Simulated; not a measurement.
**Sr2Fe2S2OF2 (I4/mmm): which magnetic order lies lowest**

Aim: compare the state of Sr2Fe2S2OF2 (I4/mmm) with parallel moments with one other state at the same geometry.

Method: DFT PBE+U (U_eff = 4 eV on Fe 3d), scalar-relativistic, plane waves, PAW.

**1. The structure to begin with**

Symmetry: I4/mmm, No. 139, tetragonal system. The conventional cell has a = 4.105 Å, b = 4.105 Å, c = 18.166 Å, α = 90.00°, β = 90.00°, γ = 90.00°. Around Sr (site symmetry 4mm) lie 4 F at 2.50 Å. Fe (site symmetry mmm) is surrounded by 2 O at 2.05 Å and 4 S at 2.67 Å. Around S (site symmetry 4mm) lie 4 Fe at 2.67 Å. Around O (site symmetry 4/mmm) lie 4 Fe at 2.05 Å. Around F (site symmetry -4m2) lie 4 Sr at 2.50 Å.

As a file:

```cif
data_structure
_symmetry_space_group_name_H-M 'I4/mmm'
_symmetry_Int_Tables_number 139
_cell_length_a 4.1052
_cell_length_b 4.1052
_cell_length_c 18.1664
_cell_angle_alpha 90.000
_cell_angle_beta 90.000
_cell_angle_gamma 90.000
_cell_volume 306.16
loop_
_atom_site_label
_atom_site_type_symbol
_atom_site_symmetry_multiplicity
_atom_site_Wyckoff_symbol
_atom_site_fract_x
_atom_site_fract_y
_atom_site_fract_z
_atom_site_occupancy
Sr1 Sr 4 e 0.50000 0.50000 0.17168 1
Fe1 Fe 4 c 0.50000 0.00000 0.00000 1
S1 S 4 e 0.00000 0.00000 0.09441 1
O1 O 2 b 0.50000 0.50000 0.00000 1
F1 F 4 d 0.50000 0.00000 0.25000 1
```

An earlier run at PBE+U (U_eff = 4 eV on Fe 3d) left this cell at 17.009 Å³/atom and 0.02 GPa (6×6×6 mesh).

**2. Coarse mesh, to find the state of the open shells**

input.yaml

```yaml
crystal:
  lattice:
    - [-2.0526108895, 2.0526108895, 9.0832036521]
    - [2.0526108895, -2.0526108895, 9.0832036521]
    - [2.0526108895, 2.0526108895, -9.0832036521]
  atoms:
    - { symbol: Sr, position: [0.6716805549, 0.6716805549, 0.0] }
    - { symbol: Sr, position: [0.3283194451, 0.3283194451, 0.0] }
    - { symbol: Fe, position: [0.0, 0.5, 0.5], spin: 4.0 }
    - { symbol: Fe, position: [0.5, 0.0, 0.5], spin: -4.0 }
    - { symbol: S, position: [0.0944117553, 0.0944117553, 0.0] }
    - { symbol: S, position: [0.9055882447, 0.9055882447, 0.0] }
    - { symbol: O, position: [0.5, 0.5, 0.0] }
    - { symbol: F, position: [0.25, 0.75, 0.5] }
    - { symbol: F, position: [0.75, 0.25, 0.5] }
basis:
  ecutwfc: 420
  ecutrho_ratio: 4
kpoints:
  mp_grid: { grid: [5, 5, 5] }
hamiltonian:
  xc: pbe
  hubbard: { sites: [{ species: Fe, l: d, u_eff: 4.0 }] }
scf:
  occupations: { method: gaussian, width: 0.05 }
output:
  forces: true
  stress: true
  eigenvalues: true
  populations: true
  hubbard: { sites: [{ species: Fe, l: d }] }
magnetization:
  spin_polarized: true
```

On the command line:

```sh
dft run input.yaml --threads 4 --pin off --max-ram 10240MiB --backend cpu --events-out ev --progress --plain --runs-dir out
```

Output:

```text
Warning: RAYON_NUM_THREADS=4 ignored (pool sized by the plan → 4); use --threads N
basis.fft_grid_basis auto: the FFT boxes are laid along the combinations [[1, 0, 1], [0, 1, 1], [0, 0, 1]] of the cell's own vectors, 4.105, 4.105 and 9.536 Å long. The dense box has 30×30×64 points. Along the cell's own vectors, as sized, it would have 64×64×64, 4.55 times as many. Of the 8 symmetry operations that the crystal satisfies within crystal.symmetry.tolerance (time reversal apart; of a slab, those that keep its plane) the dense box along the cell's own vectors carries 8, and the one as laid loses 6 of those. basis.fft_grid_basis: typed keeps the cell's own vectors: state it where this run's energies or levels are differenced outside the engine with another run's, or held beside a run that keeps those vectors.
Sr: projections on atomic orbitals take those of the free atom [Ar 3d10] 4s2 4p6 5s2, of charge +0.00 (hamiltonian.pseudopotentials.projection_atoms); the dataset's partial waves leave at most 2.8e-6 of an orbital's norm unspanned inside its sphere
Fe: projections on atomic orbitals take those of the free atom [Ne] 3s2 3p6 3d6 4s2, of charge +0.00 (hamiltonian.pseudopotentials.projection_atoms); the dataset's partial waves leave at most 1.1e-6 of an orbital's norm unspanned inside its sphere
S: projections on atomic orbitals take those of the free atom [Ne] 3s2 3p4, of charge +0.00 (hamiltonian.pseudopotentials.projection_atoms); the dataset's partial waves leave at most 1.6e-7 of an orbital's norm unspanned inside its sphere
O: projections on atomic orbitals take those of the free atom [He] 2s2 2p4, of charge +0.00 (hamiltonian.pseudopotentials.projection_atoms); the dataset's partial waves leave at most 1.9e-8 of an orbital's norm unspanned inside its sphere
F: projections on atomic orbitals take those of the free atom [He] 2s2 2p5, of charge +0.00 (hamiltonian.pseudopotentials.projection_atoms); the dataset's partial waves leave at most 1.6e-8 of an orbital's norm unspanned inside its sphere
Engine: dft, x86_64-unknown-linux-gnu
Pseudopotentials: kind: paw
Pseudopotential: Sr, paw, valence charge 10, recommended cutoff 420 eV (normal), Sr.paw
Pseudopotential: Fe, paw, valence charge 16, recommended cutoff 420 eV (normal), Fe.paw
Pseudopotential: S, paw, valence charge 6, recommended cutoff 420 eV (normal), S.paw
Pseudopotential: O, paw, valence charge 6, recommended cutoff 420 eV (normal), O.paw
Pseudopotential: F, paw, valence charge 7, recommended cutoff 420 eV (normal), F.paw
Functional definition: PBE
  parameter kappa = 0.804
  parameter beta = 0.06672455060314922
  exchange = pbe_x(kappa = kappa, mu = beta*pi^2/3)
  correlation = pbe_c(beta = beta)
Crystal: 9 atoms, lattice volume = 153.078 Å³
Basis set: ecut = 420 eV, 2947 PW (Γ), FFT grids on a1+a3, a2+a3, a3, exchange–correlation on 60×60×128 points (8 copies of the dense FFT grid, shifted against one another)
Bands: 56, of which v1, the nominal top of the filled ones, is band 42 counted from 1 (41 counted from 0)
Symmetry: 8 space group operations
Space group: Immm (ITA 71), of the structure as read, at distance tolerance 5.3e-5 Å
Magnetic group: BNS 139.535 (UNI 1195), of the structure as read, at distance tolerance 5.3e-5 Å
k-points: 27 of 125
Non-local potential: Sr, projectors of the file, l = 0: 3, l = 1: 2, l = 2: 2
Non-local potential: Fe, projectors of the file, l = 0: 3, l = 1: 2, l = 2: 3, l = 3: 1
Non-local potential: S, projectors of the file, l = 0: 2, l = 1: 2, l = 2: 2
Non-local potential: O, projectors of the file, l = 0: 2, l = 1: 2, l = 2: 1
Non-local potential: F, projectors of the file, l = 0: 2, l = 1: 2, l = 2: 1
PAW form: soft (Blöchl's): semilocal exchange-correlation on the pseudo side does not see the compensation charge
PAW one-centre angular grid: Sr, 110 points (default); XC on 64 Gauss nodes
PAW one-centre angular grid: Fe, 590 points (default); XC on 64 Gauss nodes
PAW one-centre angular grid: S, 110 points (default); XC on 64 Gauss nodes
PAW one-centre angular grid: O, 110 points (default); XC on 64 Gauss nodes
PAW one-centre angular grid: F, 110 points (default); XC on 64 Gauss nodes
Initial density: superposition of atomic densities (chi_scale 0.1, normalization cell, long waves kept whole (reshape's long-wave potential 1.95 eV rms))
Starting moments: Σ|m| = 8 μB on 2 of 9 sites
Starting magnetic order: altermagnet, d-wave, planar spin-momentum locking; spin-degenerate planes through Γ normal to [1 -1 0], [1 1 2] of the run's lattice
Initial wavefunctions: pseudopotential atomic-orbital guess
Functional: x = pbe(κ = 0.804, μ = 0.2195149727645171), c = pbe(β = 0.06672455060314922)
SCF iter   1: F=—  HF=-20128.160877 eV  |F-HF|=—  |Δ(HF+E_count)|=         —  Δρ=3.65e-1 (↑3.65e-1 ↓3.65e-1)  dr2=1.77e3  dr2_m=3.76e1  M=-0.000 μB ∫|m|=0.624 μB  β_m=0.30  ethr=3.10e-3  ⟨swp⟩=9.5  Hψ=15897  notcnv=0  defer=24
preconditioner: auto → Kerker (q_TF=auto, 2.469 Å⁻¹)  [metal: Δε(μ)=0.026 eV  Ē_g=13.637 eV  σ=0.050 eV  W_gap=0.28  n_scr=42 (ndim 8)  ℏωp=24.0 eV  f_vac=0.000  D(μ)=4.78/eV (n_scr^D=42)]
spin=Collinear: Kerker preconditioning applied to the charge; magnetization (m = ρ↑ − ρ↓) channel mixes plain (no charge-response kernel on spin).
SCF iter   2: F=—  HF=-20059.370411 eV  |F-HF|=—  |Δ(HF+E_count)|=    6.88e1  Δρ=1.35e-1 (↑1.35e-1 ↓1.35e-1)  dr2=6.50e1  dr2_m=1.60e0  M=0.000 μB ∫|m|=7.508 μB  β_m=1.00  ethr=3.10e-3  ⟨swp⟩=4.9  Hψ=9599  notcnv=0  defer=419
preconditioner: auto → Resta (q_TF=auto, 2.469 Å⁻¹)  ε∞=4.5  [insulator: Δε(μ)=0.058 eV  Ē_g=12.459 eV  σ=0.050 eV  W_gap=0.56  n_scr=42 (ndim 8)  ℏωp=23.2 eV  f_vac=0.000  D(μ)=1.86/eV (n_scr^D=4)  ε∞_Penn≈4.5]
spin=Collinear: Resta preconditioning applied to the charge; magnetization (m = ρ↑ − ρ↓) channel mixes plain (no charge-response kernel on spin).
SCF iter   3: F=—  HF=-20045.837309 eV  |F-HF|=—  |Δ(HF+E_count)|=    1.35e1  Δρ=5.92e-2 (↑5.92e-2 ↓5.92e-2)  dr2=1.25e1  dr2_m=3.20e-1  M=-0.000 μB ∫|m|=7.514 μB  β_m=1.00  ethr=3.10e-3  ⟨swp⟩=4.1  Hψ=7187  notcnv=0  defer=426
SCF iter   4: F=—  HF=-20043.989668 eV  |F-HF|=—  |Δ(HF+E_count)|=    1.85e0  Δρ=1.52e-2 (↑1.52e-2 ↓1.52e-2)  dr2=9.47e-1  dr2_m=3.67e-2  M=0.000 μB ∫|m|=7.433 μB  β_m=0.30  ethr=3.10e-3  ⟨swp⟩=3.1  Hψ=6794  notcnv=0  defer=468
Mixer restart at iter 4: flushing history
spin-set hold released at iteration 4 (site moments contracting): the magnetisation degrees of freedom join the quasi-Newton model from the next iteration; the mixer history was flushed
SCF iter   5: F=—  HF=-20044.858924 eV  |F-HF|=—  |Δ(HF+E_count)|=   8.69e-1  Δρ=1.17e-2 (↑1.17e-2 ↓1.17e-2)  dr2=5.83e-1  dr2_m=3.30e-2  M=0.000 μB ∫|m|=7.479 μB  β_m=0.65  ethr=1.13e-3  ⟨swp⟩=2.1  Hψ=3798  notcnv=0  defer=458
SCF iter   6: F=—  HF=-20045.838773 eV  |F-HF|=—  |Δ(HF+E_count)|=   9.80e-1  Δρ=5.85e-3 (↑5.85e-3 ↓5.85e-3)  dr2=1.48e-1  dr2_m=8.60e-4  M=0.000 μB ∫|m|=7.533 μB  β_m=0.57  ethr=6.94e-4  ⟨swp⟩=4.0  Hψ=5470  notcnv=0  defer=460
SCF iter   7: F=—  HF=-20045.810160 eV  |F-HF|=—  |Δ(HF+E_count)|=   2.86e-2  Δρ=1.49e-3 (↑1.49e-3 ↓1.49e-3)  dr2=1.51e-2  dr2_m=5.07e-4  M=0.000 μB ∫|m|=7.556 μB  β_m=0.71  ethr=1.76e-4  ⟨swp⟩=3.4  Hψ=5586  notcnv=0  defer=428
SCF iter   8: F=—  HF=-20045.816965 eV  |F-HF|=—  |Δ(HF+E_count)|=   6.81e-3  Δρ=1.16e-3 (↑1.16e-3 ↓1.16e-3)  dr2=7.08e-3  dr2_m=4.01e-5  M=0.000 μB ∫|m|=7.543 μB  β_m=0.67  ethr=1.79e-5  ⟨swp⟩=2.3  Hψ=4650  notcnv=0  defer=428
SCF iter   9: F=—  HF=-20045.816936 eV  |F-HF|=—  |Δ(HF+E_count)|=   2.84e-5  Δρ=2.81e-4 (↑2.81e-4 ↓2.80e-4)  dr2=8.10e-4  dr2_m=8.80e-6  M=0.000 μB ∫|m|=7.547 μB  β_m=0.77  ethr=8.43e-6  ⟨swp⟩=2.0  Hψ=4545  notcnv=0  defer=428
[... 2 lines left out ...]
SCF iter  12: F=—  HF=-20045.817288 eV  |F-HF|=—  |Δ(HF+E_count)|=   6.75e-7  Δρ=4.19e-5 (↑4.19e-5 ↓4.17e-5)  dr2=4.04e-6  dr2_m=7.83e-7  M=0.000 μB ∫|m|=7.546 μB  β_m=0.92  ethr=4.14e-8  ⟨swp⟩=2.0  Hψ=4751  notcnv=0  defer=428
SCF iter  13: F=—  HF=-20045.817292 eV  |F-HF|=—  |Δ(HF+E_count)|=   3.93e-6  Δρ=1.85e-5 (↑1.85e-5 ↓1.83e-5)  dr2=6.62e-7  dr2_m=2.22e-7  M=0.000 μB ∫|m|=7.546 μB  β_m=0.96  ethr=4.81e-9  ⟨swp⟩=2.0  Hψ=4846  notcnv=0  defer=428
SCF iter  14: F=—  HF=-20045.817293 eV  |F-HF|=—  |Δ(HF+E_count)|=   1.28e-6  Δρ=1.07e-5 (↑1.07e-5 ↓1.01e-5)  dr2=3.25e-7  dr2_m=3.04e-8  M=0.000 μB ∫|m|=7.546 μB  β_m=0.98  ethr=7.88e-10  ⟨swp⟩=2.4  Hψ=4948  notcnv=0  defer=428
SCF iter  15: F=—  HF=-20045.817293 eV  |F-HF|=—  |Δ(HF+E_count)|=   1.36e-7  Δρ=6.37e-6 (↑6.37e-6 ↓6.11e-6)  dr2=1.55e-7  dr2_m=1.77e-9  M=0.000 μB ∫|m|=7.546 μB  β_m=0.84  ethr=3.87e-10  ⟨swp⟩=2.0  Hψ=4866  notcnv=0  defer=428
SCF iter  16: F=-20045.817293 eV  HF=-20045.817293 eV  |F-HF|=1.13e-8  |Δ(HF+E_count)|=   1.95e-8  Δρ=2.62e-6 (↑2.05e-6 ↓2.62e-6)  dr2=2.13e-8  dr2_m=5.24e-10  M=0.000 μB ∫|m|=7.546 μB  ethr=1.19e-10  ⟨swp⟩=13.8  Hψ=17183  notcnv=0
SCF 1 converged in 16 iterations: F = -20045.817293 eV  dr2 = 2.13e-8
Symmetry: 4 space group operations
k-points: 39 of 125
[... 1 line left out ...]
Starting moments: Σ|m| = 8 μB on 2 of 9 sites; this step starts from the density that it was given
[... 4 lines left out ...]
spin=Collinear: Resta preconditioning applied to the charge; magnetization (m = ρ↑ − ρ↓) channel mixes plain (no charge-response kernel on spin).
[... 3 lines left out ...]
SCF 2 converged in 4 iterations: F = -20045.817293 eV  dr2 = 8.69e-9
an SCF along what the orbitals of the run's state read of its open shells (or to have them read: on a GPU, or by another smearing), with 4 of the crystal's symmetry operations given up (39 k-points in place of 27), reached no lower state that the run goes on to. This is no proof of a minimum
SCF converged after 16 iterations
Magnetization: 0.0000 μB (42.0000 up, 42.0000 down)
Absolute magnetization: 7.5468 μB (∫|ρ↑−ρ↓|, with the PAW one-centre terms)
Spin contamination: 3.9645 ħ² per cell (⟨S²⟩ above its minimum at these occupations)
Per-site moments (μB) at R_I (Å): [(1.9469179991505548e-8, 1.0302201131649225), (1.9469180124816848e-8, 1.0302201131649225), (3.311381480241795, 0.8467019919187501), (-3.311382733628012, 0.8467019919187501), (1.1720005538831241e-6, 1.103378230592882), (1.1720005538279838e-6, 1.1033782305928816), (1.9995079600344545e-6, 0.8467019919187501), (3.42074492242066e-8, 1.0302201131649225), (3.420744893951154e-8, 1.0302201131649225)]
Free energy (F): -20045.817293 eV
Harris-Foulkes:  -20045.817293 eV  (|F-HF|=1.13e-8)
Internal energy: -20045.817293 eV  (E = F + TS)
E sigma→0 (E₀):  -20045.817293 eV
Fermi energy:    9.394866 eV
--- Per-component energies (eV) ---
  E_band       = -935.502401
  E_kinetic    = 1972.772915
  E_local      = -10492.214893  (includes V_loc(G=0)·N_el)
  E_nonlocal   = 1117.015586
  E_hartree    = 4227.480635
  E_xc         = -1005.617326
  E_vxc        = -1095.116387  (∫ρ·V_xc dr)
  E_hubbard    = 1.540249  (on-site DFT+U / exact-exchange correction)
  E_vhub       = -22.176390  (the Hubbard potential's part of the band-sum identity)
  E_paw        = -9891.781565  (= ΣΔE_a)
  E_vpaw       = -870.753004  (= ΣTr[D̂ρ^β])
  E_aug_tail   = 0.008096  (compensation charges beyond the density's cutoff)
  E_ewald      = -5975.020991
  E_smearing   = -0.000000  (= −TS)
  E_closure    = 0.000000  (closes the sum)
  Σ components = -20045.817293   (vs F -20045.817293, Δ=0.00e0)
--- Forces (eV/Å), atoms counted from 1 ---
  atom   1  Sr     0.00000000     0.00000000    -0.00172509
  atom   2  Sr     0.00000000     0.00000000     0.00172509
  atom   3  Fe     0.00000000     0.00000000     0.00000000
  atom   4  Fe     0.00000000     0.00000000     0.00000000
  atom   5  S      0.00000000     0.00000000     0.00926946
  atom   6  S      0.00000000     0.00000000    -0.00926946
  atom   7  O      0.00000000     0.00000000     0.00000000
  atom   8  F      0.00000000     0.00000000    -0.00000024
  atom   9  F      0.00000000     0.00000000     0.00000024
  max |Σ_I F_I| component: 5.29e-23 eV/Å
--- Stress (GPa, compression-positive) ---
       -0.737915       0.000000       0.000000
        0.000000      -0.737955       0.000000
        0.000000       0.000000       0.039633
  P = ⅓ Tr σ = -0.4787 GPa (-4.787 kbar)
--- Band table (eV; the first three rows and the last of 54) ---
[... 4 lines left out ...]
Occupation matrices written to <dir>
--- Löwdin populations: 9 sites ---
  site symbol       q [e]    m [muB]
     0     Sr      8.3267     0.0000
     1     Sr      8.3267     0.0000
     2     Fe     14.9186     3.6095
     3     Fe     14.9186    -3.6095
     4      S      7.0827     0.0000
     5      S      7.0827     0.0000
     6      O      7.0744     0.0000
     7      F      7.7764     0.0000
     8      F      7.7764     0.0000
  spilling = 0.008534 (of n_electrons = 84.000000)
--- Occupation matrices: 2 shells (run DFT+U table (all-electron-ortho-atomic); ε = 1.70e-3) ---
  Fe2 d_3D: site group D2h (mmm)
  Fe2 d_3D up     Tr n = 4.9651  λ = 0.986 0.992 0.993 0.996 0.999  [x2-y2 0.86 Ag(1.00) | 2× xy 0.50 Ag(0.50) | xz 1.00 B3g(1.00) | yz 1.00 B2g(1.00)]
  Fe2 d_3D dn     Tr n = 1.3491  λ = 0.047 0.056 0.107 0.162 0.978  [yz 1.00 B2g(1.00) | xy 1.00 B1g(1.00) | xz 1.00 B3g(1.00) | x2-y2 0.80 Ag(1.00) | z2 0.80 Ag(1.00)]
  Fe3 d_3D: site group D2h (mmm)
  Fe3 d_3D up     Tr n = 1.3491  λ = 0.047 0.056 0.107 0.162 0.978  [xz 1.00 B2g(1.00) | xy 1.00 B1g(1.00) | yz 1.00 B3g(1.00) | x2-y2 0.80 Ag(1.00) | z2 0.80 Ag(1.00)]
  Fe3 d_3D dn     Tr n = 4.9651  λ = 0.986 0.992 0.993 0.996 0.999  [x2-y2 0.86 Ag(1.00) | 2× xy 0.50 Ag(0.50) | yz 1.00 B3g(1.00) | xz 1.00 B2g(1.00)]
  Tr n, λ and their labels are of the run-group-symmetrised matrices; stabiliser: 16 of 32 elements of G0×{1,Θ} (closed), max defect 5.4e-6 at τ = 3.6e-4
```

Run time: 80 s. Hardware: 4 threads of Intel Xeon at 2.50GHz (Skylake/Cascade Lake), shared host; peak memory 1.9 GiB.

This gives: volume 17.009 Å³/atom, pressure -0.48 GPa, gap on the mesh 2.65 eV, moments in the atoms' spheres Fe 3.31, -3.31 μB.

[end of part 1 of 3]
